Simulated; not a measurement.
# SnO2: two normal modes frozen in, part 2 of 3

A grid of calculations on SnO2 (P6_3/mmc, No. 194; 6 atoms in the cell), to see where the energy is lowest and how it rises around there.

DFT PBE+D3(BJ), scalar-relativistic, plane waves, PAW. Earlier steps stand in the parts before.

## Step 4: Reference cell

File input.yaml:

```yaml
crystal:
  lattice:
    - [3.2111798104, 0.0, 0.0]
    - [-1.6055899052, 2.7809632919, 0.0]
    - [0.0, 0.0, 10.3330629359]
  atoms:
    - { symbol: Sn, position: [0.0, 0.0, 0.5] }
    - { symbol: Sn, position: [0.0, 0.0, 0.0] }
    - { symbol: O, position: [0.6666666667, 0.3333333333, 0.4017901351] }
    - { symbol: O, position: [0.6666666667, 0.3333333333, 0.0982098649] }
    - { symbol: O, position: [0.3333333333, 0.6666666667, 0.5982098649] }
    - { symbol: O, position: [0.3333333333, 0.6666666667, 0.9017901351] }
basis:
  ecutwfc: 520.0
kpoints:
  mp_grid: { grid: [12, 12, 4] }
hamiltonian:
  xc: pbe
  dispersion: d3bj
scf:
  occupations: { method: gaussian, width: 0.05 }
output:
  forces: true
  stress: true
  eigenvalues: true
```

The run is started by

```console
> dft run input.yaml --threads 2 --pin off --max-ram 4096MiB --backend cpu --events-out ev --progress --plain --runs-dir out
```

Output, cut to the lines that bear on the results:

```text
Warning: RAYON_NUM_THREADS=2 ignored (pool sized by the plan → 2); use --threads N
[...]
Pseudopotentials: kind: paw
Pseudopotential: Sn, paw, valence charge 14, recommended cutoff 420 eV (normal), Sn.paw
Pseudopotential: O, paw, valence charge 6, recommended cutoff 420 eV (normal), O.paw
Functional definition: PBE
[...]
Crystal: 6 atoms, lattice volume = 92.276 Å³
[...]
  atom   3  O     -0.00000000     0.00000000     0.00036769
  atom   4  O     -0.00000000     0.00000000    -0.00036769
  atom   5  O      0.00000000    -0.00000000    -0.00036769
  atom   6  O      0.00000000    -0.00000000     0.00036769
[...]
--- Stress (GPa, compression-positive) ---
        0.000825       0.000000       0.000000
        0.000000       0.000825       0.000000
        0.000000       0.000000       0.003699
  P = ⅓ Tr σ = 0.0018 GPa (0.018 kbar)
--- Band table (eV; the first three rows and the last of 57) ---
[...]
```

It took 6 s on 2 threads of Arm Neoverse V1, shared host; peak memory 0.47 GiB.

## Step 5: Zone-centre phonons by finite displacements

input.yaml: that of step 4 with these lines changed.

```diff
@@ -22,4 +22,8 @@
 output:
-  forces: true
-  stress: true
   eigenvalues: true
+phonons:
+  method: fd
+  supercell: [1, 1, 1]
+  amplitude: 0.02
+  eigenvectors: true
+  dielectric: false
```

The run is started by

```console
> dft run input.yaml --threads 2 --pin off --max-ram 4096MiB --backend cpu --events-out ev --progress --plain --runs-dir out
```

Output, cut to the lines that bear on the results:

```text
Warning: RAYON_NUM_THREADS=2 ignored (pool sized by the plan → 2); use --threads N
[...]
[... 4 set-up lines as earlier in the session ...]
[...]
Crystal: 6 atoms, lattice volume = 92.276 Å³
[...]
  largest component of a force at the reference: 3.4e-4 eV/Å
  ASR residual per site (eV/Å²): 1.60e-2 1.60e-2 8.15e-3 8.15e-3 8.15e-3 8.15e-3
  Γ frequencies (cm⁻¹): -21.11 -21.11 0.00 0.00 0.00 45.91 386.49 386.49 388.45 388.45 432.78 432.78 434.65 434.65 477.98 478.74 485.14 534.47
  density of states and harmonic sums: on the 22×22×6 q-mesh, interpolated from the force constants of a 1×1×1 supercell (no non-analytic term)
  largest difference from the sums on the solved wave vectors: F 6.13e-1 eV, S 1.04e-3 and C_V 4.30e-4 eV/K
[...]
```

Wall time 1.8 min (2 threads of Arm Neoverse V1, shared host); peak memory 0.78 GiB.

Wavenumbers in cm⁻¹, from the file of eigenvectors (i: imaginary; no LO–TO term): 1: 21i, 2: 21i, 3: 0, 4: 0, 5: 0, 6: 46, 7: 386, 8: 386, 9: 388, 10: 388, 11: 433, 12: 433, 13: 435, 14: 435, 15: 478, 16: 479, 17: 485, 18: 534. Three modes near zero are the rigid translations.

## Step 6: How far to go along the mode: mode 1 frozen in at +0.160 Å (largest displacement)

File input.yaml:

```yaml
crystal:
  lattice:
    - [3.2111798104, 0.0, 0.0]
    - [-1.6055899052, 2.7809632919, 0.0]
    - [0.0, 0.0, 10.3330629359]
  atoms:
    - { symbol: Sn, position: [0.0492012288, 0.0, 0.5] }
    - { symbol: Sn, position: [-0.0492012288, 0.0, 0.0] }
    - { symbol: O, position: [0.7164925903, 0.3333333333, 0.4017901351] }
    - { symbol: O, position: [0.616840743, 0.3333333333, 0.0982098649] }
    - { symbol: O, position: [0.383159257, 0.6666666667, 0.5982098649] }
    - { symbol: O, position: [0.2835074097, 0.6666666667, 0.9017901351] }
basis:
  ecutwfc: 520.0
kpoints:
  mp_grid: { grid: [12, 12, 4] }
hamiltonian:
  xc: pbe
  dispersion: d3bj
scf:
  occupations: { method: gaussian, width: 0.05 }
output:
  forces: true
  stress: true
  eigenvalues: true
```

The run is started by

```console
> dft run input.yaml --threads 2 --pin off --max-ram 4096MiB --backend cpu --events-out ev --progress --plain --runs-dir out
```

Output, cut to the lines that bear on the results:

```text
Warning: RAYON_NUM_THREADS=2 ignored (pool sized by the plan → 2); use --threads N
[...]
[... 4 set-up lines as earlier in the session ...]
[...]
Crystal: 6 atoms, lattice volume = 92.276 Å³
[...]
  atom   3  O      0.00302414    -0.00079687    -0.00423622
  atom   4  O     -0.00302414    -0.00079687     0.00423622
  atom   5  O      0.00302414     0.00079687     0.00423622
  atom   6  O     -0.00302414     0.00079687    -0.00423622
[...]
--- Stress (GPa, compression-positive) ---
        0.045416       0.000000       0.000000
        0.000000       0.008814      -0.000000
        0.000000      -0.000000      -0.123985
  P = ⅓ Tr σ = -0.0233 GPa (-0.233 kbar)
--- Band table (eV; the first three rows and the last of 129) ---
[...]
```

It took 22 s on 2 threads of Arm Neoverse V1, shared host; peak memory 0.61 GiB.

## Step 7: Plan of the scan

The energy is mapped over two normal modes frozen in (zone-centre modes of the cell shown).

First coordinate, amplitude of mode 1 (21i cm⁻¹), largest displacement: 9 values from −0.634 Å. Second coordinate, amplitude of mode 2 (21i cm⁻¹), largest displacement: 9 values from −0.634 Å.

Nothing else is relaxed (the cell and all other modes fixed). Energies count from the relaxed high-symmetry cell. Points are written as (first, second).

The patterns, per unit of each coordinate (Å):

```
atom      x1     y1     z1     x2      y2     z2
 Sn1   0.987  0.000  0.000  0.000   0.987  0.000
 Sn2  -0.987  0.000  0.000  0.000  -0.987  0.000
  O3   1.000  0.000  0.000  0.000   1.000  0.000
  O4  -1.000  0.000  0.000  0.000  -1.000  0.000
  O5   1.000  0.000  0.000  0.000   1.000  0.000
  O6  -1.000  0.000  0.000  0.000  -1.000  0.000
```

Of the runs on the grid, 8 are shown in the steps below; the others differ only in the two coordinates.

## Step 8: Grid point (−0.634 Å, 0.000 Å)

File input.yaml:

```yaml
crystal:
  lattice:
    - [3.2111798104, 0.0, 0.0]
    - [-1.6055899052, 2.7809632919, 0.0]
    - [0.0, 0.0, 10.3330629359]
  atoms:
    - { symbol: Sn, position: [-0.1949598692, 0.0, 0.5] }
    - { symbol: Sn, position: [0.1949598692, 0.0, 0.0] }
    - { symbol: O, position: [0.4692314443, 0.3333333333, 0.4017901351] }
    - { symbol: O, position: [0.8641018891, 0.3333333333, 0.0982098649] }
    - { symbol: O, position: [0.1358981109, 0.6666666667, 0.5982098649] }
    - { symbol: O, position: [0.5307685557, 0.6666666667, 0.9017901351] }
basis:
  ecutwfc: 520.0
kpoints:
  mp_grid: { grid: [12, 12, 4] }
hamiltonian:
  xc: pbe
  dispersion: d3bj
scf:
  occupations: { method: gaussian, width: 0.05 }
output:
  forces: true
  stress: true
  eigenvalues: true
```

The run is started by

```console
> dft run input.yaml --threads 2 --pin off --max-ram 4096MiB --backend cpu --events-out ev --progress --plain --runs-dir out
```

Output, cut to the lines that bear on the results:

```text
Warning: RAYON_NUM_THREADS=2 ignored (pool sized by the plan → 2); use --threads N
[...]
[... 4 set-up lines as earlier in the session ...]
[...]
Crystal: 6 atoms, lattice volume = 92.276 Å³
[...]
  atom   3  O      0.03812597    -0.00703759    -0.04131034
  atom   4  O     -0.03812597    -0.00703759     0.04131034
  atom   5  O      0.03812597     0.00703759     0.04131034
  atom   6  O     -0.03812597     0.00703759    -0.04131034
[...]
--- Stress (GPa, compression-positive) ---
        0.412444       0.000000       0.000000
        0.000000       0.076432      -0.000000
        0.000000      -0.000000      -1.175865
  P = ⅓ Tr σ = -0.2290 GPa (-2.290 kbar)
--- Band table (eV; the first three rows and the last of 129) ---
[...]
```

Run time: 21 s. Hardware: 2 threads of Arm Neoverse V1, shared host; peak memory 0.61 GiB.

That is −55.9 meV from the zero.

## Step 9: Grid point (−0.634 Å, −0.317 Å)

File input.yaml:

```yaml
crystal:
  lattice:
    - [3.2111798104, 0.0, 0.0]
    - [-1.6055899052, 2.7809632919, 0.0]
    - [0.0, 0.0, 10.3330629359]
  atoms:
    - { symbol: Sn, position: [-0.2512399357, -0.112560133, 0.5] }
    - { symbol: Sn, position: [0.2512399357, 0.112560133, 0.0] }
    - { symbol: O, position: [0.4122368049, 0.2193440545, 0.4017901351] }
    - { symbol: O, position: [0.9210965285, 0.4473226121, 0.0982098649] }
    - { symbol: O, position: [0.0789034715, 0.5526773879, 0.5982098649] }
    - { symbol: O, position: [0.5877631951, 0.7806559455, 0.9017901351] }
basis:
  ecutwfc: 520.0
kpoints:
  mp_grid: { grid: [12, 12, 4] }
hamiltonian:
  xc: pbe
  dispersion: d3bj
scf:
  occupations: { method: gaussian, width: 0.05 }
output:
  forces: true
  stress: true
  eigenvalues: true
```

The run is started by

```console
> dft run input.yaml --threads 2 --pin off --max-ram 4096MiB --backend cpu --events-out ev --progress --plain --runs-dir out
```

Output, cut to the lines that bear on the results:

```text
[...]
SCF converged after 7 iterations
Free energy (F): -14318.071168 eV
[...]
E sigma→0 (E₀):  -14318.071168 eV
Fermi energy:    6.304797 eV
[...]
--- Forces (eV/Å), atoms counted from 1 ---
  atom   1  Sn    -0.11340877    -0.05687918     0.01131284
  atom   2  Sn     0.11340877     0.05687918     0.01131284
  atom   3  O      0.04028489     0.01751730    -0.05214020
  atom   4  O     -0.04478389    -0.02272917     0.04082556
  atom   5  O      0.04478389     0.02272917     0.04082556
  atom   6  O     -0.04028489    -0.01751730    -0.05214020
[...]
--- Stress (GPa, compression-positive) ---
        0.347323       0.068690      -0.000000
        0.068690       0.206331       0.000000
       -0.000000       0.000000      -1.324929
  P = ⅓ Tr σ = -0.2571 GPa (-2.571 kbar)
--- Band table (eV; the first three rows and the last of 222) ---
[...]
```

Run time: 38 s. Hardware: 2 threads of Arm Neoverse V1, shared host; peak memory 0.83 GiB.

Energy on the map's scale: −63.0 meV.

## Step 10: Grid point (−0.634 Å, −0.634 Å)

File input.yaml:

```yaml
crystal:
  lattice:
    - [3.2111798104, 0.0, 0.0]
    - [-1.6055899052, 2.7809632919, 0.0]
    - [0.0, 0.0, 10.3330629359]
  atoms:
    - { symbol: Sn, position: [-0.3075200022, -0.2251202659, 0.5] }
    - { symbol: Sn, position: [0.3075200022, 0.2251202659, 0.0] }
    - { symbol: O, position: [0.3552421655, 0.1053547757, 0.4017901351] }
    - { symbol: O, position: [0.9780911679, 0.5613118909, 0.0982098649] }
    - { symbol: O, position: [0.0219088321, 0.4386881091, 0.5982098649] }
    - { symbol: O, position: [0.6447578345, 0.8946452243, 0.9017901351] }
basis:
  ecutwfc: 520.0
kpoints:
  mp_grid: { grid: [12, 12, 4] }
hamiltonian:
  xc: pbe
  dispersion: d3bj
scf:
  occupations: { method: gaussian, width: 0.05 }
output:
  forces: true
  stress: true
  eigenvalues: true
```

The run is started by

```console
> dft run input.yaml --threads 2 --pin off --max-ram 4096MiB --backend cpu --events-out ev --progress --plain --runs-dir out
```

Output, cut to the lines that bear on the results:

```text
[...]
SCF converged after 7 iterations
Free energy (F): -14318.072547 eV
[...]
E sigma→0 (E₀):  -14318.072547 eV
Fermi energy:    6.303815 eV
[...]
--- Forces (eV/Å), atoms counted from 1 ---
  atom   1  Sn    -0.11168499    -0.11010630     0.01032856
  atom   2  Sn     0.11168499     0.11010630     0.01032856
  atom   3  O      0.05035102     0.06767410    -0.05346634
  atom   4  O     -0.05620449    -0.06016449     0.04313592
  atom   5  O      0.05620449     0.06016449     0.04313592
  atom   6  O     -0.05035102    -0.06767410    -0.05346634
[...]
--- Stress (GPa, compression-positive) ---
        0.211075       0.103104      -0.000000
        0.103104       0.367908       0.000000
       -0.000000       0.000000      -1.363325
  P = ⅓ Tr σ = -0.2614 GPa (-2.614 kbar)
--- Band table (eV; the first three rows and the last of 222) ---
[...]
```

Wall time 38 s (2 threads of Arm Neoverse V1, shared host); peak memory 0.83 GiB.

Energy on the map's scale: −64.4 meV.

## Step 11: The run at (0.000 Å, −0.317 Å)

File input.yaml:

```yaml
crystal:
  lattice:
    - [3.2111798104, 0.0, 0.0]
    - [-1.6055899052, 2.7809632919, 0.0]
    - [0.0, 0.0, 10.3330629359]
  atoms:
    - { symbol: Sn, position: [-0.0562800665, -0.112560133, 0.5] }
    - { symbol: Sn, position: [0.0562800665, 0.112560133, 0.0] }
    - { symbol: O, position: [0.6096720273, 0.2193440545, 0.4017901351] }
    - { symbol: O, position: [0.7236613061, 0.4473226121, 0.0982098649] }
    - { symbol: O, position: [0.2763386939, 0.5526773879, 0.5982098649] }
    - { symbol: O, position: [0.3903279727, 0.7806559455, 0.9017901351] }
basis:
  ecutwfc: 520.0
kpoints:
  mp_grid: { grid: [12, 12, 4] }
hamiltonian:
  xc: pbe
  dispersion: d3bj
scf:
  occupations: { method: gaussian, width: 0.05 }
output:
  forces: true
  stress: true
  eigenvalues: true
```

The run is started by

```console
> dft run input.yaml --threads 2 --pin off --max-ram 4096MiB --backend cpu --events-out ev --progress --plain --runs-dir out
```

Output, cut to the lines that bear on the results:

```text
[...]
SCF converged after 7 iterations
Free energy (F): -14318.029475 eV
[...]
E sigma→0 (E₀):  -14318.029475 eV
Fermi energy:    6.366360 eV
[...]
--- Forces (eV/Å), atoms counted from 1 ---
  atom   1  Sn    -0.00000000    -0.05967472    -0.00183060
  atom   2  Sn    -0.00000000     0.05967472    -0.00183060
  atom   3  O     -0.00000000     0.00279027    -0.01497212
  atom   4  O     -0.00000000     0.00230266     0.01679242
  atom   5  O      0.00000000    -0.00230266     0.01679242
  atom   6  O      0.00000000    -0.00279027    -0.01497212
[...]
--- Stress (GPa, compression-positive) ---
        0.034501       0.000000      -0.000000
        0.000000       0.153515       0.000000
       -0.000000       0.000000      -0.449234
  P = ⅓ Tr σ = -0.0871 GPa (-0.871 kbar)
--- Band table (eV; the first three rows and the last of 129) ---
[...]
```

Run time: 23 s. Hardware: 2 threads of Arm Neoverse V1, shared host; peak memory 0.61 GiB.

Energy on the map's scale: −21.3 meV.

## Step 12: Grid point (−0.634 Å, −0.475 Å)

File input.yaml:

```yaml
crystal:
  lattice:
    - [3.2111798104, 0.0, 0.0]
    - [-1.6055899052, 2.7809632919, 0.0]
    - [0.0, 0.0, 10.3330629359]
  atoms:
    - { symbol: Sn, position: [-0.2793799689, -0.1688401995, 0.5] }
    - { symbol: Sn, position: [0.2793799689, 0.1688401995, 0.0] }
    - { symbol: O, position: [0.3837394852, 0.1623494151, 0.4017901351] }
    - { symbol: O, position: [0.9495938482, 0.5043172515, 0.0982098649] }
    - { symbol: O, position: [0.0504061518, 0.4956827485, 0.5982098649] }
    - { symbol: O, position: [0.6162605148, 0.8376505849, 0.9017901351] }
basis:
  ecutwfc: 520.0
kpoints:
  mp_grid: { grid: [12, 12, 4] }
hamiltonian:
  xc: pbe
  dispersion: d3bj
scf:
  occupations: { method: gaussian, width: 0.05 }
output:
  forces: true
  stress: true
  eigenvalues: true
```

The run is started by

```console
> dft run input.yaml --threads 2 --pin off --max-ram 4096MiB --backend cpu --events-out ev --progress --plain --runs-dir out
```

Output, cut to the lines that bear on the results:

```text
Warning: RAYON_NUM_THREADS=2 ignored (pool sized by the plan → 2); use --threads N
[...]
[... 4 set-up lines as earlier in the session ...]
[...]
Crystal: 6 atoms, lattice volume = 92.276 Å³
[...]
  atom   3  O      0.04456233     0.04047558    -0.05538394
  atom   4  O     -0.05026499    -0.03825995     0.04292212
  atom   5  O      0.05026499     0.03825995     0.04292212
  atom   6  O     -0.04456233    -0.04047558    -0.05538394
[...]
--- Stress (GPa, compression-positive) ---
        0.280380       0.091351      -0.000000
        0.091351       0.307637       0.000000
       -0.000000       0.000000      -1.402017
  P = ⅓ Tr σ = -0.2713 GPa (-2.713 kbar)
--- Band table (eV; the first three rows and the last of 222) ---
[...]
```

It took 39 s on 2 threads of Arm Neoverse V1, shared host; peak memory 0.83 GiB.

That is −66.6 meV from the zero.

## Step 13: Point (−0.634 Å, −0.159 Å)

File input.yaml:

```yaml
crystal:
  lattice:
    - [3.2111798104, 0.0, 0.0]
    - [-1.6055899052, 2.7809632919, 0.0]
    - [0.0, 0.0, 10.3330629359]
  atoms:
    - { symbol: Sn, position: [-0.2230999025, -0.0562800665, 0.5] }
    - { symbol: Sn, position: [0.2230999025, 0.0562800665, 0.0] }
    - { symbol: O, position: [0.4407341246, 0.2763386939, 0.4017901351] }
    - { symbol: O, position: [0.8925992088, 0.3903279727, 0.0982098649] }
    - { symbol: O, position: [0.1074007912, 0.6096720273, 0.5982098649] }
    - { symbol: O, position: [0.5592658754, 0.7236613061, 0.9017901351] }
basis:
  ecutwfc: 520.0
kpoints:
  mp_grid: { grid: [12, 12, 4] }
hamiltonian:
  xc: pbe
  dispersion: d3bj
scf:
  occupations: { method: gaussian, width: 0.05 }
output:
  forces: true
  stress: true
  eigenvalues: true
  write_density: true
  write_potential: true
  elf: true
  volumetric_format: npy
```

The run is started by

```console
> dft run input.yaml --threads 2 --pin off --max-ram 4096MiB --backend cpu --events-out ev --progress --plain --runs-dir out
```

Output, cut to the lines that bear on the results:

```text
[...]
SCF converged after 7 iterations
Free energy (F): -14318.066220 eV
[...]
E sigma→0 (E₀):  -14318.066220 eV
Fermi energy:    6.317527 eV
[...]
--- Forces (eV/Å), atoms counted from 1 ---
  atom   1  Sn    -0.11389798    -0.02879409     0.00674459
  atom   2  Sn     0.11389798     0.02879409     0.00674459
  atom   3  O      0.03803542     0.00192202    -0.04627356
  atom   4  O     -0.04051267    -0.01350374     0.03952664
  atom   5  O      0.04051267     0.01350374     0.03952664
  atom   6  O     -0.03803542    -0.00192202    -0.04627356
[...]
--- Stress (GPa, compression-positive) ---
        0.395052       0.037001      -0.000000
        0.037001       0.113542       0.000000
       -0.000000       0.000000      -1.221807
  P = ⅓ Tr σ = -0.2377 GPa (-2.377 kbar)
--- Band table (eV; the first three rows and the last of 222) ---
[...]
```

It took 58 s on 2 threads of Arm Neoverse V1, shared host; peak memory 0.82 GiB.

Density in a lattice plane of the grid's cell (edges 3.21 and 10.33 Å, at 0.056 of the third edge), which holds Sn.

Ten even steps from ' ' (0.01 e/Å³) to '@' (15.84 e/Å³):
```
  ::--..        
                
                
                
                
                
                
                
            ....
..        ..==**
            ....
                
                
                
                
                
                
                
  ::--..        
..**@@--        
```
Columns run along the first of these edges and rows up along the second, over one cell in 8 and 20 even steps from the bottom left corner. Atoms in the plane (fractional): Sn at (0.22, 0.00).

ELF in the same plane.

Values, 12 rows by 6 columns:
```
0.18 0.24 0.22 0.24 0.53 0.47
0.10 0.04 0.04 0.18 0.43 0.38
0.00 0.00 0.00 0.00 0.01 0.01
0.03 0.06 0.12 0.05 0.03 0.05
0.19 0.14 0.16 0.13 0.18 0.23
0.12 0.18 0.19 0.18 0.12 0.00
0.20 0.69 0.78 0.67 0.21 0.23
0.15 0.59 0.73 0.57 0.15 0.04
0.00 0.01 0.02 0.01 0.01 0.01
0.10 0.04 0.04 0.17 0.43 0.38
0.18 0.24 0.22 0.24 0.52 0.47
0.19 0.00 0.01 0.21 0.12 0.13
```
Columns run along the first of these edges and rows up along the second, over one cell in 6 and 12 even steps from the bottom left corner. Atoms in the plane (fractional): Sn at (0.22, 0.00).

Both are smooth fields of the valence electrons: close to the nuclei they are not physical.

Outside the cores ELF peaks at 0.88 beside O, off the lines to its neighbours, 0.6 Å from O; 0.82 in the shell around O, 0.6 Å from O.

That is −58.1 meV from the zero.

## Step 14: Grid point (0.000 Å, −0.475 Å)

File input.yaml:

```yaml
crystal:
  lattice:
    - [3.2111798104, 0.0, 0.0]
    - [-1.6055899052, 2.7809632919, 0.0]
    - [0.0, 0.0, 10.3330629359]
  atoms:
    - { symbol: Sn, position: [-0.0844200997, -0.1688401995, 0.5] }
    - { symbol: Sn, position: [0.0844200997, 0.1688401995, 0.0] }
    - { symbol: O, position: [0.5811747076, 0.1623494151, 0.4017901351] }
    - { symbol: O, position: [0.7521586258, 0.5043172515, 0.0982098649] }
    - { symbol: O, position: [0.2478413742, 0.4956827485, 0.5982098649] }
    - { symbol: O, position: [0.4188252924, 0.8376505849, 0.9017901351] }
basis:
  ecutwfc: 520.0
kpoints:
  mp_grid: { grid: [12, 12, 4] }
hamiltonian:
  xc: pbe
  dispersion: d3bj
scf:
  occupations: { method: gaussian, width: 0.05 }
output:
  forces: true
  stress: true
  eigenvalues: true
```

The run is started by

```console
> dft run input.yaml --threads 2 --pin off --max-ram 4096MiB --backend cpu --events-out ev --progress --plain --runs-dir out
```

Output, cut to the lines that bear on the results:

```text
[...]
SCF converged after 7 iterations
Free energy (F): -14318.048847 eV
[...]
E sigma→0 (E₀):  -14318.048847 eV
Fermi energy:    6.340857 eV
[...]
--- Forces (eV/Å), atoms counted from 1 ---
  atom   1  Sn    -0.00000000    -0.08776141    -0.00511782
  atom   2  Sn    -0.00000000     0.08776141    -0.00511782
  atom   3  O     -0.00000000     0.01730799    -0.02763915
  atom   4  O     -0.00000000    -0.00915089     0.03276377
  atom   5  O      0.00000000     0.00915089     0.03276377
  atom   6  O      0.00000000    -0.01730799    -0.02763915
[...]
--- Stress (GPa, compression-positive) ---
        0.079329       0.000000      -0.000000
        0.000000       0.276277       0.000000
       -0.000000       0.000000      -0.856985
  P = ⅓ Tr σ = -0.1671 GPa (-1.671 kbar)
--- Band table (eV; the first three rows and the last of 129) ---
[...]
```

It took 23 s on 2 threads of Arm Neoverse V1, shared host; peak memory 0.61 GiB.

That is −40.7 meV from the zero.

[end of part 2 of 3]
